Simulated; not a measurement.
# CO on a Mo(110) slab cut from the Im-3m phase: a line through a two-coordinate scan, part 3 of 4

How does the energy of CO on a Mo(110) slab cut from the Im-3m phase (12 atoms of substrate and one adsorbate in a 2 × 2 cell) vary with height of C13 above the plane of Mo9, at tilt of the C13-O14 axis from the surface normal = 0°?

DFT PBE, scalar-relativistic, plane waves, PAW.

## Step 7: Grid point (0°, 2.70 Å)

The COD entry's cell or inner coordinates are ideal or old and differ from later refinements, so a difference from it is no clean test against experiment.

Input file input.yaml:

```yaml
crystal:
  lattice:
    - [5.4740406976, 0.0, 0.0]
    - [-1.8246802325, 5.1609750636, 0.0]
    - [0.0, 0.0, 22.3082144184]
  atoms:
    - { symbol: Mo, position: [0.25, 0.25, 0.1793061482] }
    - { symbol: Mo, position: [0.25, 0.75, 0.1793061482] }
    - { symbol: Mo, position: [0.75, 0.25, 0.1793061482] }
    - { symbol: Mo, position: [0.75, 0.75, 0.1793061482] }
    - { symbol: Mo, position: [0.0, 0.0, 0.2758696768] }
    - { symbol: Mo, position: [0.0, 0.5, 0.2758696768] }
    - { symbol: Mo, position: [0.5, 0.0, 0.2758696768] }
    - { symbol: Mo, position: [0.5, 0.5, 0.2758696768] }
    - { symbol: Mo, position: [0.25, 0.25, 0.3724284814] }
    - { symbol: Mo, position: [0.25, 0.75, 0.3724284814] }
    - { symbol: Mo, position: [0.75, 0.25, 0.3724284814] }
    - { symbol: Mo, position: [0.75, 0.75, 0.3724284814] }
    - { symbol: C, position: [0.75, 0.75, 0.4934601314] }
    - { symbol: O, position: [0.75, 0.75, 0.5454589144] }
basis:
  ecutwfc: 420
kpoints:
  mp_grid: { grid: [5, 5, 1] }
hamiltonian:
  xc: pbe
scf:
  occupations: { method: gaussian, width: 0.1 }
output:
  forces: true
  eigenvalues: true
efield:
  axis: 3
  dipole_correction: true
  ramp_width: 0.04
```

Command:

```sh
$ dft run input.yaml --threads 4 --pin off --max-ram 12288MiB --backend cpu --events-out ev --progress --plain --runs-dir out
```

The program printed:

```text
Warning: RAYON_NUM_THREADS=4 ignored (pool sized by the plan → 4); use --threads N
Engine: dft, x86_64-unknown-linux-gnu
Pseudopotentials: kind: paw
Pseudopotential: Mo, paw, valence charge 14, recommended cutoff 420 eV (normal), Mo.paw
Pseudopotential: C, paw, valence charge 4, recommended cutoff 420 eV (normal), C.paw
Pseudopotential: O, paw, valence charge 6, recommended cutoff 420 eV (normal), O.paw
Functional definition: PBE
  parameter kappa = 0.804
  parameter beta = 0.06672455060314922
  exchange = pbe_x(kappa = kappa, mu = beta*pi^2/3)
  correlation = pbe_c(beta = beta)
Crystal: 14 atoms, lattice volume = 630.238 Å³
Basis set: ecut = 420 eV, 12303 PW (Γ), exchange–correlation on 80×80×300 points (8 copies of the dense FFT grid, shifted against one another)
Bands: 107, of which v1, the nominal top of the filled ones, is band 89 counted from 1 (88 counted from 0)
Symmetry: 4 space group operations
Space group: Cmm2 (ITA 35), of the structure as read, at distance tolerance 8.6e-5 Å
k-points: 9 of 25
Non-local potential: Mo, projectors of the file, l = 0: 3, l = 1: 2, l = 2: 2, l = 3: 1
Non-local potential: C, projectors of the file, l = 0: 2, l = 1: 2, l = 2: 1
Non-local potential: O, projectors of the file, l = 0: 2, l = 1: 2, l = 2: 1
PAW form: soft (Blöchl's): semilocal exchange-correlation on the pseudo side does not see the compensation charge
PAW one-centre angular grid: Mo, 590 points (default); XC on 64 Gauss nodes
PAW one-centre angular grid: C, 110 points (default); XC on 64 Gauss nodes
PAW one-centre angular grid: O, 110 points (default); XC on 64 Gauss nodes
Initial density: superposition of atomic densities (neutral atoms: chi_scale 0, normalization atom), corrected by the library's trained network
Initial wavefunctions: pseudopotential atomic-orbital guess
Functional: x = pbe(κ = 0.804, μ = 0.2195149727645171), c = pbe(β = 0.06672455060314922)
SCF iter   1: F=—  HF=-60279.214192 eV  |F-HF|=—  |Δ(HF+E_count)|=         —  Δρ=5.36e-3  dr2=8.57e-1  ethr=1.77e-3  p=-0.063 e·Å  D=-1.81e-2 V/Å  ΔV_dip=0.40 eV  dr2_dipole=1.82e-1  V_vac-E_F(+/−)=5.26/4.85 eV  ⟨swp⟩=8.6  Hψ=4278  notcnv=0
efield: sawtooth ramp at fractional position 0.8424 (placed from the atoms, in the widest stretch of the axis that holds none; the zero of the levels goes with the place), width 0.0400; the density the first Hamiltonian is built on has a dipole p = -0.063 e·Å; the dipole correction subtracts the counter field D = -1.81e-2 V/Å, which shifts the + side's vacuum level by +0.40 eV against the − side's; the planar-averaged density in the ramp window peaks in size at 5.9e-5 e/Å³
preconditioner: auto → LDOS  [metal: Δε(μ)=0.037 eV  Ē_g=4.184 eV  σ=0.100 eV  W_gap=0.20  n_scr=106 (ndim 8)  ℏωp=13.2 eV  f_vac=0.581  D(μ)=12.73/eV (n_scr^D=74)  β→1.0]
SCF iter   2: F=—  HF=-60279.201696 eV  |F-HF|=—  |Δ(HF+E_count)|=   1.25e-2  Δρ=3.71e-3  dr2=1.95e-1  ethr=4.82e-4  p=0.027 e·Å  D=7.73e-3 V/Å  ΔV_dip=-0.17 eV  dr2_dipole=4.28e-5  V_vac-E_F(+/−)=4.56/4.73 eV  ⟨swp⟩=2.0  Hψ=1551  notcnv=0  defer=58
SCF iter   3: F=—  HF=-60279.186615 eV  |F-HF|=—  |Δ(HF+E_count)|=   1.51e-2  Δρ=1.57e-3  dr2=3.20e-2  ethr=1.10e-4  p=0.005 e·Å  D=1.39e-3 V/Å  ΔV_dip=-0.03 eV  dr2_dipole=7.61e-4  V_vac-E_F(+/−)=4.70/4.73 eV  ⟨swp⟩=2.0  Hψ=1257  notcnv=0  defer=58
SCF iter   4: F=—  HF=-60279.183521 eV  |F-HF|=—  |Δ(HF+E_count)|=   3.09e-3  Δρ=2.32e-4  dr2=1.10e-3  ethr=1.80e-5  p=0.006 e·Å  D=1.68e-3 V/Å  ΔV_dip=-0.04 eV  dr2_dipole=3.45e-4  V_vac-E_F(+/−)=4.69/4.72 eV  ⟨swp⟩=2.1  Hψ=1292  notcnv=0  defer=58
SCF iter   5: F=—  HF=-60279.183483 eV  |F-HF|=—  |Δ(HF+E_count)|=   3.76e-5  Δρ=1.02e-4  dr2=1.47e-4  ethr=6.20e-7  p=0.006 e·Å  D=1.68e-3 V/Å  ΔV_dip=-0.04 eV  dr2_dipole=1.18e-5  V_vac-E_F(+/−)=4.68/4.72 eV  ⟨swp⟩=2.3  Hψ=1330  notcnv=0  defer=58
SCF iter   6: F=—  HF=-60279.183492 eV  |F-HF|=—  |Δ(HF+E_count)|=   9.47e-6  Δρ=3.85e-5  dr2=2.30e-5  ethr=8.28e-8  p=0.006 e·Å  D=1.61e-3 V/Å  ΔV_dip=-0.04 eV  dr2_dipole=4.73e-8  V_vac-E_F(+/−)=4.68/4.72 eV  ⟨swp⟩=2.4  Hψ=1260  notcnv=0  defer=58
SCF iter   7: F=—  HF=-60279.183775 eV  |F-HF|=—  |Δ(HF+E_count)|=   2.82e-4  Δρ=1.37e-5  dr2=2.05e-6  ethr=1.29e-8  p=0.005 e·Å  D=1.50e-3 V/Å  ΔV_dip=-0.03 eV  dr2_dipole=3.39e-7  V_vac-E_F(+/−)=4.68/4.72 eV  ⟨swp⟩=2.8  Hψ=1413  notcnv=0  defer=2
SCF iter   8: F=—  HF=-60279.183775 eV  |F-HF|=—  |Δ(HF+E_count)|=   6.18e-7  Δρ=4.77e-6  dr2=2.36e-7  ethr=1.15e-9  p=0.005 e·Å  D=1.46e-3 V/Å  ΔV_dip=-0.03 eV  dr2_dipole=1.52e-10  V_vac-E_F(+/−)=4.69/4.72 eV  ⟨swp⟩=2.3  Hψ=1273  notcnv=0  defer=2
SCF iter   9: F=-60279.183775 eV  HF=-60279.183775 eV  |F-HF|=2.15e-8  |Δ(HF+E_count)|=   2.68e-7  Δρ=2.46e-6  dr2=6.35e-8  ethr=5.62e-11  p=0.005 e·Å  D=1.45e-3 V/Å  ΔV_dip=-0.03 eV  dr2_dipole=4.43e-10  V_vac-E_F(+/−)=4.69/4.72 eV  ⟨swp⟩=15.4  Hψ=4500  notcnv=0
SCF 1 converged in 9 iterations: F = -60279.183775 eV  dr2 = 6.35e-8
SCF converged after 9 iterations
Free energy (F): -60279.183775 eV
Harris-Foulkes:  -60279.183775 eV  (|F-HF|=2.15e-8)
Internal energy: -60279.120549 eV  (E = F + TS)
E sigma→0 (E₀):  -60279.152162 eV
Entropy (-TS):   -0.063226 eV (-4.516 meV/atom)
Fermi energy:    3.408228 eV
Dipole field:    D = 0.001466 V/Å  (p = 0.005107 e·Å, saw-weighted, corrected)
Work function:   Φ+ = 4.6853 eV   Φ− = 4.7180 eV
Levels:          The Fermi level and band energies are counted from a zero that moves with the ramp; work functions are not
--- Per-component energies (eV) ---
  E_band       = -3663.000419
  E_kinetic    = 5527.734245
  E_local      = -182323.521491  (includes V_loc(G=0)·N_el)
  E_nonlocal   = 1798.502135
  E_hartree    = 87991.488592
  E_xc         = -2306.471548
  E_vxc        = -2878.116994  (∫ρ·V_xc dr)
  E_paw        = -38673.185131  (= ΣΔE_a)
  E_vpaw       = -1771.015816  (= ΣTr[D̂ρ^β])
  E_aug_tail   = 0.002941  (compensation charges beyond the density's cutoff)
  E_efield     = 0.000004  (sawtooth field / dipole correction)
  E_vefield    = 0.422348  (∫n·V_field dr)
  E_ewald      = 67706.329704
  E_smearing   = -0.063226  (= −TS)
  E_closure    = -0.000000  (closes the sum)
  Σ components = -60279.183775   (vs F -60279.183775, Δ=0.00e0)
--- Forces (eV/Å), atoms counted from 1 ---
  atom   1  Mo    -0.00000000     0.00000000     0.06360519
  atom   2  Mo     0.00000000    -0.00000000    -0.09338126
  atom   3  Mo     0.00000000     0.00000000    -0.09338126
  atom   4  Mo    -0.00000000     0.00000000     0.03777885
  atom   5  Mo     0.09154954     0.12947060    -0.12795405
  atom   6  Mo    -0.02117795     0.01497507     0.10262490
  atom   7  Mo     0.02117795    -0.01497507     0.10262490
  atom   8  Mo    -0.09154954    -0.12947060    -0.12795405
  atom   9  Mo     0.00000000     0.00000000    -0.15359593
  atom  10  Mo     0.00000000    -0.00000000    -0.18474607
  atom  11  Mo     0.00000000    -0.00000000    -0.18474607
  atom  12  Mo    -0.00000000    -0.00000000     2.19407790
  atom  13  C     -0.00000000    -0.00000000     0.23882689
  atom  14  O      0.00000000     0.00000000    -1.77373775
  max |Σ_I F_I| component: 4.22e-5 eV/Å
--- Band table (eV; the first three rows and the last of 9) ---
  k-point 0: bands = ["-57.8202", "-57.6503", "-57.6320", "-57.5788", "-57.5465", "-57.4931", "-57.4278", "-57.4216", "-57.4086", "-57.4082", "-57.3268", "-57.2966", "-32.4959", "-32.4846", "-32.4613", "-32.3463", "-32.2860", "-32.2805", "-32.0815", "-32.0167", "-32.0117", "-32.0100", "-31.9842", "-31.9673", "-31.7161", "-31.5944", "-31.5932", "-31.5743", "-31.5643", "-31.5615", "-31.5195", "-31.5195", "-31.5127", "-31.5044", "-31.4466", "-31.2170", "-31.1983", "-31.1983", "-31.1862", "-31.1624", "-31.1086", "-31.0577", "-31.0551", "-31.0052", "-30.9847", "-30.9775", "-30.9449", "-30.9344", "-20.9157", "-6.2191", "-3.6196", "-3.6133", "-3.0706", "-2.2623", "-1.6680", "-1.5922", "-1.4035", "-1.4021", "-1.3928", "-1.3132", "-1.1918", "-1.1762", "-1.1265", "-0.4597", "-0.1346", "-0.1287", "0.2349", "0.3206", "0.3224", "0.4890", "0.5006", "0.6466", "0.6596", "0.9126", "0.9188", "1.2655", "1.9970", "2.1779", "2.2956", "2.4009", "2.5067", "2.5727", "3.1606", "3.5393", "3.5540", "3.5596", "3.6734", "4.2376", "4.6825", "4.6959", "4.7383", "4.7514", "4.8578", "4.8607", "4.9553", "5.0202", "5.0592", "5.0711", "5.0968", "5.1234", "5.2081", "5.2345", "5.2969", "5.3462", "5.4825", "5.5512", "5.7053"]
  k-point 1: bands = ["-57.8042", "-57.6625", "-57.6325", "-57.5850", "-57.5347", "-57.4853", "-57.4344", "-57.4173", "-57.4148", "-57.3985", "-57.3351", "-57.3074", "-32.4600", "-32.4079", "-32.4062", "-32.3175", "-32.2553", "-32.2353", "-32.0522", "-32.0435", "-31.9998", "-31.9618", "-31.9287", "-31.9197", "-31.7786", "-31.6755", "-31.6486", "-31.6029", "-31.5664", "-31.5534", "-31.5310", "-31.4955", "-31.4681", "-31.4139", "-31.4048", "-31.2804", "-31.2670", "-31.2393", "-31.2102", "-31.1719", "-31.1307", "-31.0890", "-31.0751", "-31.0487", "-31.0432", "-30.9905", "-30.9774", "-30.9675", "-20.9157", "-6.2179", "-3.6250", "-3.6157", "-2.7917", "-2.1957", "-1.3987", "-1.3198", "-1.2965", "-1.2305", "-1.1234", "-1.0552", "-1.0139", "-0.9621", "-0.9139", "-0.1696", "-0.1413", "0.2022", "0.3099", "0.4694", "0.5241", "0.5610", "0.5802", "0.5911", "0.6926", "1.0045", "1.1362", "1.3072", "1.7703", "1.9502", "1.9643", "2.0390", "2.3581", "2.8574", "2.9341", "3.0442", "3.0969", "3.2457", "3.5139", "3.8118", "4.0195", "4.1715", "4.2407", "4.3323", "4.6384", "4.6555", "4.7301", "4.7587", "4.8992", "4.9676", "5.0277", "5.0984", "5.1353", "5.1859", "5.2342", "5.2951", "5.4152", "5.5145", "5.6535"]
  k-point 2: bands = ["-57.7614", "-57.7069", "-57.6196", "-57.6008", "-57.5049", "-57.4697", "-57.4567", "-57.4379", "-57.3933", "-57.3727", "-57.3545", "-57.3355", "-32.3820", "-32.3284", "-32.2456", "-32.1977", "-32.1898", "-32.1796", "-32.0930", "-32.0660", "-32.0020", "-31.9518", "-31.8519", "-31.7996", "-31.7340", "-31.7024", "-31.6882", "-31.6584", "-31.5225", "-31.5159", "-31.5142", "-31.4961", "-31.4683", "-31.4465", "-31.3932", "-31.3635", "-31.3491", "-31.2809", "-31.2693", "-31.2493", "-31.2435", "-31.1908", "-31.1651", "-31.1598", "-31.0305", "-31.0031", "-30.9931", "-30.9818", "-20.9156", "-6.2160", "-3.6362", "-3.6165", "-2.3561", "-1.8471", "-1.3151", "-0.8458", "-0.6954", "-0.6794", "-0.6452", "-0.6225", "-0.5328", "-0.5022", "-0.3493", "-0.2368", "0.4086", "0.4128", "0.4306", "0.4820", "0.6117", "0.6436", "0.6679", "0.7456", "0.8391", "1.1879", "1.3432", "1.3990", "1.5990", "1.6501", "1.7555", "1.9273", "2.2119", "2.4332", "2.4678", "2.5647", "2.6242", "2.6552", "2.7703", "3.1565", "3.3581", "3.5794", "3.7097", "3.7720", "3.9764", "4.0014", "4.2508", "4.5014", "4.5534", "4.6054", "4.6349", "4.7681", "4.8889", "4.9132", "5.0494", "5.0979", "5.1014", "5.2083", "5.2567"]
  k-point 8: bands = ["-57.7383", "-57.6621", "-57.6518", "-57.6336", "-57.4757", "-57.4347", "-57.4274", "-57.4219", "-57.4081", "-57.4075", "-57.3931", "-57.3632", "-32.2504", "-32.2351", "-32.2250", "-32.1186", "-32.1164", "-32.1088", "-32.0556", "-31.8488", "-31.8000", "-31.7950", "-31.7527", "-31.6964", "-31.6939", "-31.6673", "-31.6642", "-31.6603", "-31.6000", "-31.5993", "-31.5446", "-31.5364", "-31.5017", "-31.4971", "-31.4166", "-31.3836", "-31.3800", "-31.3630", "-31.3324", "-31.2981", "-31.2859", "-31.2752", "-31.2713", "-31.1893", "-31.1834", "-31.1677", "-31.1586", "-31.1568", "-20.9155", "-6.2142", "-3.6362", "-3.6285", "-2.2907", "-1.5067", "-0.9339", "-0.6453", "-0.5718", "-0.3867", "-0.3866", "-0.3576", "-0.1048", "-0.0997", "-0.0551", "0.3561", "0.3592", "0.5125", "0.6441", "0.6478", "0.9281", "0.9740", "1.0188", "1.1939", "1.3624", "1.6014", "1.7115", "1.7698", "1.7805", "1.8679", "1.9265", "1.9366", "2.2889", "2.3621", "2.5090", "2.5912", "2.6568", "2.6866", "2.9479", "3.0227", "3.0933", "3.1251", "3.1369", "3.2561", "3.3395", "3.5049", "3.5417", "3.8350", "4.1234", "4.1963", "4.2670", "4.3201", "4.3249", "4.4302", "4.5399", "4.7152", "4.7571", "4.8953", "5.4098"]
```

Wall time 11 s (4 threads of Intel Xeon Platinum 8488C (Sapphire Rapids), shared host); peak memory 1.7 GiB.

This gives work function 4.69 eV (top face), 4.72 eV (bottom face); dipole along +c 0.005 e·Å per cell.

[end of part 3 of 4]
